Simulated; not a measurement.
# C₆H₁₆F₂N₂Zr: single points with varied inputs

Aim: run C₆H₁₆F₂N₂Zr under a spread of inputs, and see what each costs and gives.

Computed with an electronic-structure code, Gaussian basis. Level: the settings change from run to run.

## 1. The molecule

The structure was relaxed beforehand with PBE0-D4 in a triple-zeta def2 set. Zr takes a core potential in def2 sets; no spin-orbit term is included.

SMILES `CC(C)[NH][Zr]([F])([F])[NH]C(C)C`, 27 atoms, charge 0, spin multiplicity 1.

Atoms are counted from 1 here; the program's logs count them from 0.

Bond lengths: C1–C2 1.519 Å, C1–H12 1.096 Å, C1–H13 1.093 Å, C1–H14 1.091 Å, C2–C3 1.521 Å, C2–N4 1.455 Å, C2–H15 1.100 Å, C3–H16 1.093 Å, C3–H17 1.094 Å, C3–H18 1.093 Å, N4–Zr5 2.024 Å, N4–H19 1.016 Å, Zr5–F6 1.923 Å, Zr5–F7 1.931 Å, Zr5–N8 2.033 Å, N8–C9 1.454 Å, N8–H20 1.012 Å, C9–C10 1.521 Å and more. Angles: C2–C1–H12 110.6°, C2–C1–H13 111.6°, C2–C1–H14 110.9°, H12–C1–H13 108.4°, H12–C1–H14 107.5°, H13–C1–H14 107.7°, C1–C2–C3 111.2°, C1–C2–N4 109.6°, C1–C2–H15 107.7°, C3–C2–N4 111.0°, C3–C2–H15 108.0°, N4–C2–H15 109.3°, C2–C3–H16 111.1°, C2–C3–H17 110.3°, C2–C3–H18 111.0°, H16–C3–H17 108.0°, H16–C3–H18 107.9°, H17–C3–H18 108.5° and more.

## 2. wB97X/def2-TZVP

This run has multiplicity 3, a point charge of 1.00 e beside it, the search for lower states set to full.

The input, in.yaml:

```yaml
crystal:
  periodic: [false, false, false]
  atoms:
    - {symbol: C, position_ang: [-1.454045, -2.350253, -0.774179]}
    - {symbol: C, position_ang: [-2.490449, -1.555116, 0.001404]}
    - {symbol: C, position_ang: [-2.619483, -2.065440, 1.428736]}
    - {symbol: N, position_ang: [-2.135884, -0.144145, -0.017194]}
    - {symbol: Zr, position_ang: [-0.624524, 0.843110, -0.931433]}
    - {symbol: F, position_ang: [-1.063679, 2.715754, -0.937693]}
    - {symbol: F, position_ang: [-0.262344, 0.185232, -2.710027]}
    - {symbol: N, position_ang: [0.998387, 0.515843, 0.248216]}
    - {symbol: C, position_ang: [2.340984, 1.038817, 0.051359]}
    - {symbol: C, position_ang: [2.806208, 1.841040, 1.257376]}
    - {symbol: C, position_ang: [2.373600, 1.885150, -1.211586]}
    - {symbol: H, position_ang: [-0.463974, -2.242142, -0.315920]}
    - {symbol: H, position_ang: [-1.390694, -2.022678, -1.815313]}
    - {symbol: H, position_ang: [-1.701300, -3.413269, -0.775819]}
    - {symbol: H, position_ang: [-3.461193, -1.693062, -0.497723]}
    - {symbol: H, position_ang: [-3.363857, -1.490527, 1.985881]}
    - {symbol: H, position_ang: [-1.663079, -1.976624, 1.951411]}
    - {symbol: H, position_ang: [-2.926051, -3.114658, 1.443183]}
    - {symbol: H, position_ang: [-2.803945, 0.403762, 0.516461]}
    - {symbol: H, position_ang: [0.933532, -0.022113, 1.103175]}
    - {symbol: H, position_ang: [3.040951, 0.201260, -0.091800]}
    - {symbol: H, position_ang: [2.780303, 1.231828, 2.164886]}
    - {symbol: H, position_ang: [3.831050, 2.197702, 1.122025]}
    - {symbol: H, position_ang: [2.153979, 2.705092, 1.410850]}
    - {symbol: H, position_ang: [1.707088, 2.750823, -1.115524]}
    - {symbol: H, position_ang: [2.081306, 1.303528, -2.092109]}
    - {symbol: H, position_ang: [3.377122, 2.271096, -1.398645]}
basis:
  gaussian: {orbitals: def2-TZVP, point_charges: [{charge: 1.00, position_ang: [6.920, 0.389, 0.105]}]}
magnetization: {spin_polarized: true, initial_magnetization: 2}
hamiltonian: {xc: {name: wB97X}}
scf: {lower_state_search: full}
output: {forces: true}
```

The run is started by

```bash
$ dft run in.yaml --threads 10 --pin off --events-out ev --progress --plain --max-ram 110592MiB --backend cuda --devices 0, --max-vram 75GiB
```

Standard output:

```text
Functional definition: wB97X
  name "wB97X"
  cite "Chai & Head-Gordon, J. Chem. Phys. 128, 084106 (2008) doi:10.1063/1.2834918"
  cite "Becke, J. Chem. Phys. 107, 8554 (1997) doi:10.1063/1.475007"
  parameter omega = 0.3/bohr
  parameter cx = 0.157706
  parameter cx1 = 0.726479
  parameter cx2 = 1.04760
  parameter cx3 = -5.70635
  parameter cx4 = 13.2794
  parameter css1 = -4.33879
  parameter css2 = 18.2308
  parameter css3 = -31.7430
  parameter css4 = 17.2901
  parameter cos1 = 2.37031
  parameter cos2 = -11.3995
  parameter cos3 = 6.58405
  parameter cos4 = -3.78132
  # The coefficients of nought are those of the uniform gas.
  exchange = spin_sum(e_x_unif_sr(omega)*poly(b97_u_x, 1 - cx, cx1, cx2, cx3, cx4)) + cx*exact_x_sr(omega)
      + exact_x_lr(omega)
  correlation = spin_sum(e_c_pw_same_spin*poly(b97_u_same, 1, css1, css2, css3, css4))
      + integral(e_c_pw_opposite_spin*poly(b97_u_opposite, 1, cos1, cos2, cos3, cos4))
2758 factors; their error is unknown
774 factors; integrals over basis functions are off by at most 7.9e-6 eV
mean field evaluation 1: about -16162.6029 eV, gradient 6.6e1 eV
mean field evaluation 2: about -16145.8970 eV, gradient 9.7e1 eV
mean field evaluation 4: about -16180.9732 eV, gradient 4.8e0 eV
mean field evaluation 8: about -16181.9511 eV, gradient 1.2e0 eV
mean field evaluation 16: about -16182.1899 eV, gradient 2.4e-1 eV
mean field evaluation 32: about -16182.2292 eV, gradient 1.4e-5 eV
mean field evaluation 64: about -16181.6191 eV, gradient 1.2e0 eV
mean field evaluation 96: about -16058.3214 eV, gradient 1.6e2 eV
mean field evaluation 128: about -16181.7208 eV, gradient 1.3e-1 eV
mean field evaluation 160: about -16181.4848 eV, gradient 2.3e0 eV
mean field evaluation 192: about -16182.2292 eV, gradient 5.1e-4 eV
mean field evaluation 224: about -16182.2177 eV, gradient 2.1e-1 eV
mean field evaluation 256: about -16182.2292 eV, gradient 1.1e-2 eV
mean field evaluation 288: about -16182.2292 eV, gradient 1.4e-5 eV
mean field evaluation 320: about -16180.8993 eV, gradient 4.8e0 eV
mean field -16182.22918356 eV, -594.6859537869 hartree, gradient 1.4e-5 eV, S^2 2.005200; 14 other end points of the search recorded, 0 dependent functions left out
the calculation of the forces begins
reference -16182.22910970 eV, -594.6859510725 hartree; 49, 47 occupied and 397, 399 virtual orbitals, 2758 factors
Total energy: -16182.22910970 eV, -594.6859510725 hartree
Atom 0 at    -1.454045    -2.350253    -0.774179 Å, force     0.200883    -0.129205    -0.163599 eV/Å
Atom 1 at    -2.490449    -1.555116     0.001404 Å, force     0.613639    -0.320739     0.023818 eV/Å
Atom 2 at    -2.619483    -2.065440     1.428736 Å, force    -0.209396     0.162049     0.561767 eV/Å
Atom 3 at    -2.135884    -0.144145    -0.017194 Å, force    -3.997916    -3.088224     1.746957 eV/Å
Atom 4 at    -0.624524     0.843110    -0.931433 Å, force     3.796566     2.000008    -2.684712 eV/Å
Atom 5 at    -1.063679     2.715754    -0.937693 Å, force    -0.417381     1.644389     0.392066 eV/Å
Atom 6 at    -0.262344     0.185232    -2.710027 Å, force    -0.208400    -0.556572    -1.072396 eV/Å
Atom 7 at     0.998387     0.515843     0.248216 Å, force     0.824807    -0.252257     0.754388 eV/Å
Atom 8 at     2.340984     1.038817     0.051359 Å, force    -0.392332    -0.154923     0.135772 eV/Å
Atom 9 at     2.806208     1.841040     1.257376 Å, force    -0.004187    -0.051199     0.094252 eV/Å
Atom 10 at     2.373600     1.885150    -1.211586 Å, force     0.034961     0.009803    -0.121288 eV/Å
Atom 11 at    -0.463974    -2.242142    -0.315920 Å, force    -0.090533     0.021632    -0.064399 eV/Å
Atom 12 at    -1.390694    -2.022678    -1.815313 Å, force     0.047559    -0.001248     0.041156 eV/Å
Atom 13 at    -1.701300    -3.413269    -0.775819 Å, force    -0.083329     0.053003     0.033175 eV/Å
Atom 14 at    -3.461193    -1.693062    -0.497723 Å, force    -0.104012     0.420806     0.061339 eV/Å
Atom 15 at    -3.363857    -1.490527     1.985881 Å, force     0.000442    -0.056576     0.029001 eV/Å
Atom 16 at    -1.663079    -1.976624     1.951411 Å, force    -0.034877    -0.045362    -0.047371 eV/Å
Atom 17 at    -2.926051    -3.114658     1.443183 Å, force     0.055317     0.132743    -0.101457 eV/Å
Atom 18 at    -2.803945     0.403762     0.516461 Å, force    -0.617717     0.014586     0.131179 eV/Å
Atom 19 at     0.933532    -0.022113     1.103175 Å, force     0.246066     0.118586     0.253314 eV/Å
Atom 20 at     3.040951     0.201260    -0.091800 Å, force     0.230225    -0.160606    -0.038242 eV/Å
Atom 21 at     2.780303     1.231828     2.164886 Å, force    -0.025788     0.015089     0.007176 eV/Å
Atom 22 at     3.831050     2.197702     1.122025 Å, force     0.141511     0.150958     0.009348 eV/Å
Atom 23 at     2.153979     2.705092     1.410850 Å, force     0.073904    -0.022407    -0.004740 eV/Å
Atom 24 at     1.707088     2.750823    -1.115524 Å, force     0.022162    -0.062344    -0.023062 eV/Å
Atom 25 at     2.081306     1.303528    -2.092109 Å, force    -0.050954     0.038563     0.069057 eV/Å
Atom 26 at     3.377122     2.271096    -1.398645 Å, force     0.081140     0.084344    -0.012198 eV/Å
Dipole moment:    -1.510549    -1.123708     0.834116 e Å
```

Run time: 32 s. Hardware: 1 × H100 with 10 threads of AMD EPYC 7R13, shared host; peak host memory 1.6 GiB.

Largest force 5.345 eV/Å, dipole 9.89 D, ⟨S²⟩ 2.005.

## 3. PBE-QIDH/def2-TZVPD

Set apart from the defaults: a grid of angular degree 11.

Edit in.yaml of step 2 so:

```diff
@@ -31,6 +31,4 @@
 basis:
-  gaussian: {orbitals: def2-TZVP, point_charges: [{charge: 1.00, position_ang: [6.920, 0.389, 0.105]}]}
-magnetization: {spin_polarized: true, initial_magnetization: 2}
-hamiltonian: {xc: {name: wB97X}}
-scf: {lower_state_search: full}
+  gaussian: {orbitals: def2-TZVPD, final_grid: {core_spheres: 5, valence_spheres: 4, degree: 11}}
+hamiltonian: {xc: {name: PBE-QIDH}}
 output: {forces: true}
```

Same command.

Standard output:

```text
Functional definition: PBE-QIDH
  name "PBE-QIDH"
  cite "Brémond, Sancho-García, Pérez-Jiménez & Adamo, J. Chem. Phys. 141, 031101 (2014) doi:10.1063/1.4890314"
  cite "Perdew, Burke & Ernzerhof, Phys. Rev. Lett. 77, 3865 (1996) doi:10.1103/PhysRevLett.77.3865"
  parameter a = 3^(-1/3)
  parameter c = 1/3
  exchange = (1 - a)*pbe_x + a*exact_x
  correlation = (1 - c)*pbe_c + c*(mp2_os + mp2_ss)
3985 factors; integrals over basis functions are off by at most 9.8e-4 eV
mean field evaluation 1: about -16130.8416 eV, gradient 8.8e1 eV
mean field evaluation 2: about -16130.9364 eV, gradient 8.8e1 eV
mean field evaluation 4: about -16146.2520 eV, gradient 1.1e1 eV
mean field evaluation 8: about -16146.5435 eV, gradient 7.3e-1 eV
mean field evaluation 16: about -16146.5446 eV, gradient 9.1e-4 eV
mean field -16146.54460254 eV, -593.3745696223 hartree, gradient 3.4e-6 eV, S^2 0.000000; 0 other end points of the search recorded, 0 dependent functions left out
10 core orbitals not correlated: weight in the atoms' cores, before any rotation towards them, 1.000 or more for the frozen orbitals, at most 0.000 for the correlated occupied ones
reference -16146.54462442 eV, -593.3745704262 hartree; 38, 38 occupied and 512, 512 virtual orbitals, 3985 factors
second order -70.02217941 eV of doubles, -0.00000000 eV of singles
the calculation of the forces begins
Total energy: -16169.88535089 eV, -594.2323263031 hartree
Atom 0 at    -1.454045    -2.350253    -0.774179 Å, force     0.013537     0.012465     0.073987 eV/Å
Atom 1 at    -2.490449    -1.555116     0.001404 Å, force    -0.058531    -0.047271    -0.075393 eV/Å
Atom 2 at    -2.619483    -2.065440     1.428736 Å, force     0.032045    -0.038731     0.103660 eV/Å
Atom 3 at    -2.135884    -0.144145    -0.017194 Å, force    -0.086000    -0.028364    -0.009657 eV/Å
Atom 4 at    -0.624524     0.843110    -0.931433 Å, force     0.105072    -0.011800     0.080223 eV/Å
Atom 5 at    -1.063679     2.715754    -0.937693 Å, force    -0.011772    -0.045304    -0.018784 eV/Å
Atom 6 at    -0.262344     0.185232    -2.710027 Å, force    -0.017468     0.016335     0.015162 eV/Å
Atom 7 at     0.998387     0.515843     0.248216 Å, force     0.048543     0.041320     0.009031 eV/Å
Atom 8 at     2.340984     1.038817     0.051359 Å, force     0.063324     0.005981     0.055743 eV/Å
Atom 9 at     2.806208     1.841040     1.257376 Å, force    -0.001934    -0.048575    -0.052307 eV/Å
Atom 10 at     2.373600     1.885150    -1.211586 Å, force    -0.019086     0.031486    -0.013762 eV/Å
Atom 11 at    -0.463974    -2.242142    -0.315920 Å, force    -0.091911    -0.012617    -0.055112 eV/Å
Atom 12 at    -1.390694    -2.022678    -1.815313 Å, force    -0.027659    -0.048269     0.096487 eV/Å
Atom 13 at    -1.701300    -3.413269    -0.775819 Å, force     0.005050     0.117506    -0.001158 eV/Å
Atom 14 at    -3.461193    -1.693062    -0.497723 Å, force     0.107163     0.028134     0.110472 eV/Å
Atom 15 at    -3.363857    -1.490527     1.985881 Å, force     0.075509    -0.047795    -0.069545 eV/Å
Atom 16 at    -1.663079    -1.976624     1.951411 Å, force    -0.100814    -0.026647    -0.107197 eV/Å
Atom 17 at    -2.926051    -3.114658     1.443183 Å, force     0.040307     0.142247    -0.060034 eV/Å
Atom 18 at    -2.803945     0.403762     0.516461 Å, force     0.088966    -0.044562    -0.071824 eV/Å
Atom 19 at     0.933532    -0.022113     1.103175 Å, force     0.022275     0.066745    -0.056337 eV/Å
Atom 20 at     3.040951     0.201260    -0.091800 Å, force    -0.079100     0.111206     0.007130 eV/Å
Atom 21 at     2.780303     1.231828     2.164886 Å, force    -0.023383     0.074789    -0.106239 eV/Å
Atom 22 at     3.831050     2.197702     1.122025 Å, force    -0.120434    -0.064983     0.014330 eV/Å
Atom 23 at     2.153979     2.705092     1.410850 Å, force     0.066540    -0.072579    -0.018999 eV/Å
Atom 24 at     1.707088     2.750823    -1.115524 Å, force     0.045454    -0.117278     0.022632 eV/Å
Atom 25 at     2.081306     1.303528    -2.092109 Å, force     0.021533     0.037234     0.092340 eV/Å
Atom 26 at     3.377122     2.271096    -1.398645 Å, force    -0.097224    -0.030673     0.035153 eV/Å
Dipole moment:     0.003715    -0.382711     0.480968 e Å
```

It took 6.5 s on 1 × H100 with 10 threads of AMD EPYC 7R13, shared host; peak host memory 5.9 GiB.

Largest force 0.160 eV/Å, dipole 2.95 D.

## 4. LC-wPBE/def2-mTZVP

Options: high accuracy.

Edit in.yaml of step 3 so:

```diff
@@ -31,4 +31,4 @@
 basis:
-  gaussian: {orbitals: def2-TZVPD, final_grid: {core_spheres: 5, valence_spheres: 4, degree: 11}}
-hamiltonian: {xc: {name: PBE-QIDH}}
-output: {forces: true}
+  gaussian: {orbitals: def2-mTZVP}
+hamiltonian: {xc: {name: LC-wPBE}}
+accuracy: high
```

Launched as before.

Standard output:

```text
Functional definition: LC-wPBE
  name "LC-wPBE"
  cite "Vydrov & Scuseria, J. Chem. Phys. 125, 234109 (2006) doi:10.1063/1.2409292"
  cite "Heyd & Scuseria, J. Chem. Phys. 120, 7274 (2004) doi:10.1063/1.1668634"
  cite "Ernzerhof & Perdew, J. Chem. Phys. 109, 3313 (1998) doi:10.1063/1.476928"
  cite "Perdew, Burke & Ernzerhof, Phys. Rev. Lett. 77, 3865 (1996) doi:10.1103/PhysRevLett.77.3865"
  parent pbe
  parameter omega = 0.4/bohr
  exchange = pbe_x_sr(omega) + exact_x_lr(omega)
  correlation = pbe_c
5924 factors; integrals over basis functions are off by at most 2.5e-7 eV
1424 factors; integrals over basis functions are off by at most 1.1e-8 eV
mean field evaluation 1: about -16162.5494 eV, gradient 9.9e1 eV
mean field evaluation 2: about -16157.7185 eV, gradient 1.2e2 eV
mean field evaluation 4: about -16180.8530 eV, gradient 4.1e0 eV
mean field evaluation 8: about -16180.8822 eV, gradient 4.7e-1 eV
mean field evaluation 16: about -16180.8827 eV, gradient 1.4e-4 eV
mean field -16180.88272250 eV, -594.6364722557 hartree, gradient 2.5e-8 eV, S^2 0.000000; 0 other end points of the search recorded, 0 dependent functions left out
reference -16180.88272250 eV, -594.6364722557 hartree; 48, 48 occupied and 223, 223 virtual orbitals, 5924 factors
Total energy: -16180.88272250 eV, -594.6364722557 hartree
```

Wall time 4.6 s (1 × H100 with 10 threads of AMD EPYC 7R13, shared host); peak host memory 1.4 GiB.

## 5. BLYP/def2-mTZVPP

This run has D3(BJ) with three-body dispersion, high accuracy.

Edit in.yaml of step 4 so:

```diff
@@ -31,4 +31,5 @@
 basis:
-  gaussian: {orbitals: def2-mTZVP}
-hamiltonian: {xc: {name: LC-wPBE}}
+  gaussian: {orbitals: def2-mTZVPP}
+hamiltonian: {xc: {name: BLYP}, dispersion: d3bjatm}
 accuracy: high
+output: {forces: true}
```

Launched as before.

Standard output:

```text
Functional definition: BLYP
  name "BLYP"
  cite "Becke, Phys. Rev. A 38, 3098 (1988) doi:10.1103/PhysRevA.38.3098"
  cite "Lee, Yang & Parr, Phys. Rev. B 37, 785 (1988) doi:10.1103/PhysRevB.37.785"
  parameter beta = 0.0042
  parameter a = 0.04918
  parameter b = 0.132
  parameter c = 0.2533
  parameter d = 0.349
  exchange = b88_x(beta = beta)
  correlation = lyp_c(a = a, b = b, c = c, d = d)
7318 factors; integrals over basis functions are off by at most 2.0e-7 eV
mean field evaluation 1: about -16137.9389 eV, gradient 1.5e2 eV
mean field evaluation 2: about -15868.1648 eV, gradient 3.6e2 eV
mean field evaluation 4: about -16179.7548 eV, gradient 4.2e1 eV
mean field evaluation 8: about -16183.7874 eV, gradient 7.0e-1 eV
mean field evaluation 16: about -16183.7868 eV, gradient 2.2e-3 eV
mean field -16183.78681252 eV, -594.7431955954 hartree, gradient 5.5e-8 eV, S^2 0.000000; 0 other end points of the search recorded, 0 dependent functions left out
the calculation of the forces begins
reference -16183.78690531 eV, -594.7431990053 hartree; 48, 48 occupied and 275, 275 virtual orbitals, 7318 factors
Total energy: -16185.32014031 eV, -594.7995443524 hartree
Atom 0 at    -1.454045    -2.350253    -0.774179 Å, force     0.197794    -0.205696    -0.184657 eV/Å
Atom 1 at    -2.490449    -1.555116     0.001404 Å, force    -0.262396    -0.217732    -0.131039 eV/Å
Atom 2 at    -2.619483    -2.065440     1.428736 Å, force    -0.051438    -0.103530     0.295888 eV/Å
Atom 3 at    -2.135884    -0.144145    -0.017194 Å, force    -0.169334     0.096809     0.152337 eV/Å
Atom 4 at    -0.624524     0.843110    -0.931433 Å, force    -0.107064    -0.114284     0.133154 eV/Å
Atom 5 at    -1.063679     2.715754    -0.937693 Å, force    -0.237303     1.033148     0.007645 eV/Å
Atom 6 at    -0.262344     0.185232    -2.710027 Å, force     0.211866    -0.367645    -0.959510 eV/Å
Atom 7 at     0.998387     0.515843     0.248216 Å, force     0.007347    -0.206283     0.238828 eV/Å
Atom 8 at     2.340984     1.038817     0.051359 Å, force     0.320302    -0.115357    -0.061891 eV/Å
Atom 9 at     2.806208     1.841040     1.257376 Å, force     0.114477     0.142711     0.255349 eV/Å
Atom 10 at     2.373600     1.885150    -1.211586 Å, force     0.068523     0.175999    -0.296296 eV/Å
Atom 11 at    -0.463974    -2.242142    -0.315920 Å, force     0.179890     0.014389     0.071125 eV/Å
Atom 12 at    -1.390694    -2.022678    -1.815313 Å, force     0.022499     0.052560    -0.184674 eV/Å
Atom 13 at    -1.701300    -3.413269    -0.775819 Å, force    -0.044816    -0.211596    -0.006737 eV/Å
Atom 14 at    -3.461193    -1.693062    -0.497723 Å, force    -0.191362    -0.030495    -0.096365 eV/Å
Atom 15 at    -3.363857    -1.490527     1.985881 Å, force    -0.141723     0.102787     0.122022 eV/Å
Atom 16 at    -1.663079    -1.976624     1.951411 Å, force     0.182516     0.018384     0.108056 eV/Å
Atom 17 at    -2.926051    -3.114658     1.443183 Å, force    -0.063545    -0.206868     0.016641 eV/Å
Atom 18 at    -2.803945     0.403762     0.516461 Å, force    -0.254524     0.242080     0.206325 eV/Å
Atom 19 at     0.933532    -0.022113     1.103175 Å, force    -0.042508    -0.218622     0.326069 eV/Å
Atom 20 at     3.040951     0.201260    -0.091800 Å, force     0.141313    -0.164575    -0.027339 eV/Å
Atom 21 at     2.780303     1.231828     2.164886 Å, force     0.000158    -0.104115     0.185116 eV/Å
Atom 22 at     3.831050     2.197702     1.122025 Å, force     0.203484     0.074853    -0.011819 eV/Å
Atom 23 at     2.153979     2.705092     1.410850 Å, force    -0.125438     0.168237     0.037336 eV/Å
Atom 24 at     1.707088     2.750823    -1.115524 Å, force    -0.110150     0.149999     0.001945 eV/Å
Atom 25 at     2.081306     1.303528    -2.092109 Å, force    -0.047483    -0.082011    -0.156224 eV/Å
Atom 26 at     3.377122     2.271096    -1.398645 Å, force     0.198914     0.076853    -0.041287 eV/Å
Dipole moment:    -0.003355    -0.393383     0.483744 e Å
```

Run time: 6 s. Hardware: 1 × H100 with 10 threads of AMD EPYC 7R13, shared host; peak host memory 1.7 GiB.

Largest force 1.060 eV/Å, dipole 2.99 D.

(Continued in part 2 of 2.)
